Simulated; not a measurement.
# Sn3Se: single points about a listed cell, part 2 of 2

A set of self-consistent runs on Sn3Se under further strains and shifts, swapped elements, distortions that keep the symmetry, to map its energy surface near the listed cell.

DFT PBE, scalar-relativistic, plane waves, PAW. Earlier steps stand in the parts before.

## 8. A distortion of lower symmetry

The change: strain xx, yy, zz, yz, xz, xy = -1.4, -1.4, -1.4, +2.0, -2.0, -2.0 %; atoms moved by 0.10 Å root mean square, at most 0.14 Å.

The input, input.yaml:

```yaml
crystal:
  lattice:
    - [-0.14932552, 3.7566941008, 3.7566941008]
    - [3.6073685808, 0.0, 3.6073685808]
    - [3.6073685808, 3.6073685808, 0.0]
  atoms:
    - { symbol: Sn, position: [0.2171926173, 0.2609357942, 0.2609357942] }
    - { symbol: Sn, position: [0.7828073827, 0.7390642058, 0.7390642058] }
    - { symbol: Sn, position: [0.5, 0.5, 0.5] }
    - { symbol: Se, position: [0.0, 0.0, 0.0] }
basis:
  ecutwfc: 420
kpoints:
  mp_grid: { grid: [10, 9, 9] }
hamiltonian:
  xc: pbe
scf:
  occupations: { method: gaussian, width: 0.1 }
output:
  forces: true
  stress: true
  eigenvalues: true
  write_density: true
  write_potential: true
  elf: true
  volumetric_format: npy
```

Launch:

```bash
$ dft run input.yaml --threads 1 --pin off --max-ram 1331MiB --backend cpu --events-out ev --progress --plain --runs-dir out
```

Log:

```text
Warning: crystal.symmetry: narrowed to the stabiliser of the k-point mesh — unitary ops 12 → 4; excluded 8 operations that carry a point of the 10×9×9 mesh (shift [0, 0, 0]) off the mesh (the run samples exactly the mesh kpoints.mp_grid names, as under crystal.symmetry.detect: false, and its converged state has the mesh's symmetry, not the crystal's; ε∞, the Born charges and the force constants of a linear response (`dielectric:` by the response, `phonons.method: dfpt`) are averaged over those of the crystal's operations that the state keeps within a tolerance, where `mesh_tensors`, `unaveraged_element` or `gamma_mean_max_change_ev_ang2` stands beside them; a row that `dielectric.field_direction` solves alone is averaged likewise, with nothing beside; a Γ-centred mesh of equal divisions is mapped onto itself by every operation and keeps the whole group, as does a half-shifted one under kpoints.further_shifts: images)
Warning: RAYON_NUM_THREADS=1 ignored (pool sized by the plan → 1); use --threads N
Engine: dft, x86_64-unknown-linux-gnu
Pseudopotentials: kind: paw
Pseudopotential: Sn, paw, valence charge 14, recommended cutoff 420 eV (normal), Sn.paw
Pseudopotential: Se, paw, valence charge 16, recommended cutoff 420 eV (normal), Se.paw
Functional definition: PBE
  parameter kappa = 0.804
  parameter beta = 0.06672455060314922
  exchange = pbe_x(kappa = kappa, mu = beta*pi^2/3)
  correlation = pbe_c(beta = beta)
Crystal: 4 atoms, lattice volume = 99.716 Å³
Basis set: ecut = 420 eV, 1947 PW (Γ), exchange–correlation on 72×72×72 points (8 copies of the dense FFT grid, shifted against one another)
Bands: 35, of which v1, the nominal top of the filled ones, is band 29 counted from 1 (28 counted from 0)
Symmetry: 4 space group operations
k-points: 230 of 810
Non-local potential: Sn, projectors of the file, l = 0: 2, l = 1: 2, l = 2: 2, l = 3: 2
Non-local potential: Se, projectors of the file, l = 0: 2, l = 1: 2, l = 2: 3, l = 3: 1
PAW form: soft (Blöchl's): semilocal exchange-correlation on the pseudo side does not see the compensation charge
PAW one-centre angular grid: Sn, 590 points (default); XC on 64 Gauss nodes
PAW one-centre angular grid: Se, 590 points (default); XC on 64 Gauss nodes
Initial density: superposition of atomic densities (neutral atoms: chi_scale 0, normalization atom), corrected by the library's trained network
Initial wavefunctions: pseudopotential atomic-orbital guess
Functional: x = pbe(κ = 0.804, μ = 0.2195149727645171), c = pbe(β = 0.06672455060314922)
SCF iter   1: F=—  HF=-23541.515461 eV  |F-HF|=—  |Δ(HF+E_count)|=         —  Δρ=3.04e-3  dr2=2.46e-2  ethr=1.77e-3  ⟨swp⟩=8.2  Hψ=35822  notcnv=0
preconditioner: auto → Kerker (q_TF=auto, 2.493 Å⁻¹)  [metal: Δε(μ)=0.001 eV  Ē_g=18.160 eV  σ=0.100 eV  W_gap=0.01  n_scr=26 (ndim 8)  ℏωp=25.8 eV  f_vac=0.000  D(μ)=2.83/eV (n_scr^D=14)]
SCF iter   2: F=—  HF=-23541.509183 eV  |F-HF|=—  |Δ(HF+E_count)|=   6.28e-3  Δρ=1.50e-3  dr2=6.24e-3  ethr=4.25e-5  ⟨swp⟩=2.4  Hψ=15432  notcnv=0
SCF iter   3: F=—  HF=-23541.507800 eV  |F-HF|=—  |Δ(HF+E_count)|=   1.38e-3  Δρ=5.83e-4  dr2=6.59e-4  ethr=1.08e-5  ⟨swp⟩=2.9  Hψ=14500  notcnv=0
SCF iter   4: F=—  HF=-23541.507607 eV  |F-HF|=—  |Δ(HF+E_count)|=   1.93e-4  Δρ=2.90e-4  dr2=1.02e-4  ethr=1.14e-6  ⟨swp⟩=2.2  Hψ=10125  notcnv=0
SCF iter   5: F=—  HF=-23541.507587 eV  |F-HF|=—  |Δ(HF+E_count)|=   1.97e-5  Δρ=8.65e-5  dr2=6.14e-6  ethr=1.76e-7  ⟨swp⟩=2.0  Hψ=13166  notcnv=0
SCF iter   6: F=—  HF=-23541.507582 eV  |F-HF|=—  |Δ(HF+E_count)|=   5.85e-6  Δρ=2.97e-5  dr2=9.25e-7  ethr=1.06e-8  ⟨swp⟩=2.0  Hψ=14465  notcnv=0
SCF iter   7: F=-23541.507581 eV  HF=-23541.507581 eV  |F-HF|=8.00e-9  |Δ(HF+E_count)|=   2.02e-7  Δρ=5.92e-6  dr2=3.35e-8  ethr=1.72e-10  ⟨swp⟩=11.9  Hψ=58786  notcnv=0
SCF 1 converged in 7 iterations: F = -23541.507581 eV  dr2 = 3.35e-8
SCF converged after 7 iterations
Free energy (F): -23541.507581 eV
Harris-Foulkes:  -23541.507581 eV  (|F-HF|=8.00e-9)
Internal energy: -23541.492971 eV  (E = F + TS)
E sigma→0 (E₀):  -23541.500276 eV
Entropy (-TS):   -0.014611 eV (-3.653 meV/atom)
Fermi energy:    11.133636 eV
--- Per-component energies (eV) ---
  E_band       = -567.220065
  E_kinetic    = 677.338549
  E_local      = -4621.977014  (includes V_loc(G=0)·N_el)
  E_nonlocal   = -693.040962
  E_hartree    = 2649.362512
  E_xc         = -1253.551104
  E_vxc        = -388.043172  (∫ρ·V_xc dr)
  E_paw        = -14316.074000  (= ΣΔE_a)
  E_vpaw       = -840.224917  (= ΣTr[D̂ρ^β])
  E_aug_tail   = -0.000600  (compensation charges beyond the density's cutoff)
  E_ewald      = -5983.550352
  E_smearing   = -0.014611  (= −TS)
  E_closure    = 0.000000  (closes the sum)
  Σ components = -23541.507581   (vs F -23541.507581, Δ=0.00e0)
--- Forces (eV/Å), atoms counted from 1 ---
  atom   1  Sn    -0.11952426     0.11866137     0.11866137
  atom   2  Sn     0.11952426    -0.11866137    -0.11866137
  atom   3  Sn     0.00000000     0.00000000     0.00000000
  atom   4  Se     0.00000000     0.00000000     0.00000000
  max |Σ_I F_I| component: 1.39e-17 eV/Å
--- Stress (GPa, compression-positive) ---
        2.863864      -0.257635      -0.257635
       -0.257635       2.769866       0.181062
       -0.257635       0.181062       2.769866
  P = ⅓ Tr σ = 2.8012 GPa (28.012 kbar)
--- Band table (eV; the first three rows and the last of 230) ---
  k-point 0: bands = ["-36.5933", "-36.5933", "-36.5549", "-36.5538", "-36.5415", "-10.4736", "-10.4735", "-10.4335", "-10.4331", "-10.4292", "-10.4289", "-10.4285", "-10.4150", "-10.3504", "-10.3502", "-10.1864", "-10.1798", "-10.1797", "-10.1745", "-10.1742", "-2.4249", "2.2761", "6.2619", "7.9520", "7.9535", "8.2609", "8.4059", "9.8054", "9.8058", "9.8154", "10.4153", "10.7052", "10.7056", "15.2425", "15.2429"]
  k-point 1: bands = ["-36.5933", "-36.5933", "-36.5549", "-36.5538", "-36.5415", "-10.4698", "-10.4695", "-10.4465", "-10.4393", "-10.4309", "-10.4236", "-10.4151", "-10.4112", "-10.3543", "-10.3531", "-10.1845", "-10.1812", "-10.1805", "-10.1770", "-10.1740", "-2.3666", "2.2288", "6.0348", "7.6663", "7.8038", "7.8246", "8.3672", "9.6933", "9.9399", "10.2700", "10.5886", "10.7053", "11.8289", "15.6242", "15.6317"]
  k-point 2: bands = ["-36.5933", "-36.5933", "-36.5549", "-36.5538", "-36.5415", "-10.4598", "-10.4584", "-10.4528", "-10.4466", "-10.4351", "-10.4172", "-10.4125", "-10.3981", "-10.3651", "-10.3604", "-10.1881", "-10.1845", "-10.1839", "-10.1754", "-10.1715", "-2.2071", "2.1007", "5.3172", "6.9952", "7.5367", "7.9381", "8.2259", "9.4224", "9.7798", "10.8354", "11.2395", "11.8505", "13.7099", "15.6487", "16.5013"]
  k-point 229: bands = ["-36.5933", "-36.5933", "-36.5549", "-36.5538", "-36.5415", "-10.4582", "-10.4466", "-10.4314", "-10.4311", "-10.4200", "-10.4135", "-10.4117", "-10.4055", "-10.3996", "-10.3779", "-10.1963", "-10.1945", "-10.1888", "-10.1686", "-10.1641", "-1.7997", "1.8366", "3.9640", "5.9356", "7.2007", "7.6628", "8.8969", "9.8004", "10.2706", "11.2142", "12.8318", "13.4531", "14.9554", "15.1863", "16.0657"]
```

Wall time 29 s (1 thread of an x86-64 CPU, shared host); peak memory 0.8 GiB.

Axes a, b and c in the maps are those of this run's conventional cell (a, b, c = 5.102, 5.102, 13.272 Å).

Density in a lattice plane of the grid's cell (edges 5.10 and 13.27 Å, at 0.000 of the third edge), which holds Sn and Se.

Ten even steps from '0' (0.07 e/Å³) to '9' (45.31 e/Å³):
```
0000000000
0000000000
0000000000
0000000000
3100000001
1000000000
0000000000
0000000000
0000000000
3100000001
0000000000
0000000000
0000000000
1000000000
3100000001
0000000000
0000000000
0000000000
0000000000
9100000001
```
Columns run along the first of these edges and rows up along the second, over one cell in 10 and 20 even steps from the bottom left corner. Atoms in the plane (fractional): Sn at (1.00, 0.74), Sn at (1.00, 0.26), Sn at (1.00, 0.50), Se at (0.00, 0.00).

ELF in the same plane.

Ten even steps from '0' (0.00) to '9' (0.79):
```
9972232279
7522454225
2222454222
3443333344
0143111341
1332232233
4422343224
5432232234
2343222343
0144111441
2343222343
5432232234
4422343224
1332232233
0143111341
3443333344
2222454222
7522454225
9972232279
1793222397
```
Columns run along the first of these edges and rows up along the second, over one cell in 10 and 20 even steps from the bottom left corner. Atoms in the plane (fractional): Sn at (1.00, 0.74), Sn at (1.00, 0.26), Sn at (1.00, 0.50), Se at (0.00, 0.00).

Both are smooth fields of the valence electrons: close to the nuclei they are not physical.

Outside the cores ELF peaks at 0.81 in the shell around Se, 0.9 Å from Se.

Sizes of the forces (eV/Å): Sn1 0.21, Sn2 0.21, Sn3 0.00, Se4 0.00.

## 9. Summary of results

This closing draws on all 2 parts.

```
step                                                case  energy (meV/atom)  pressure (GPa)  largest force (eV/Å)  gap on the mesh (eV)
   2                a distortion that keeps the symmetry               +0.0            -0.5                  0.00                  0.00
   4  substitution of an element, cell strained: Sn → Ge                n/a            -7.6                  0.00                  0.00
   6                a distortion that keeps the symmetry              +20.0            -3.1                  0.00                  0.00
   8                      a distortion of lower symmetry             +16.3*             2.8                  0.21                  0.00
```

Energies are counted from step 2, with the smearing taken to zero; a star marks another k mesh, which can shift energies by itself, so starred rows don't rank against the others. Other atoms or functionals have another zero of energy (n/a). A gap of 0.00 means none on the mesh at this level.

In words: Among the distorted cells of the listed formula and level the largest force, 0.21 eV/Å, comes in step 8, shared by 2 atoms. The distorted cells of the listed formula and level show no gap on the mesh.
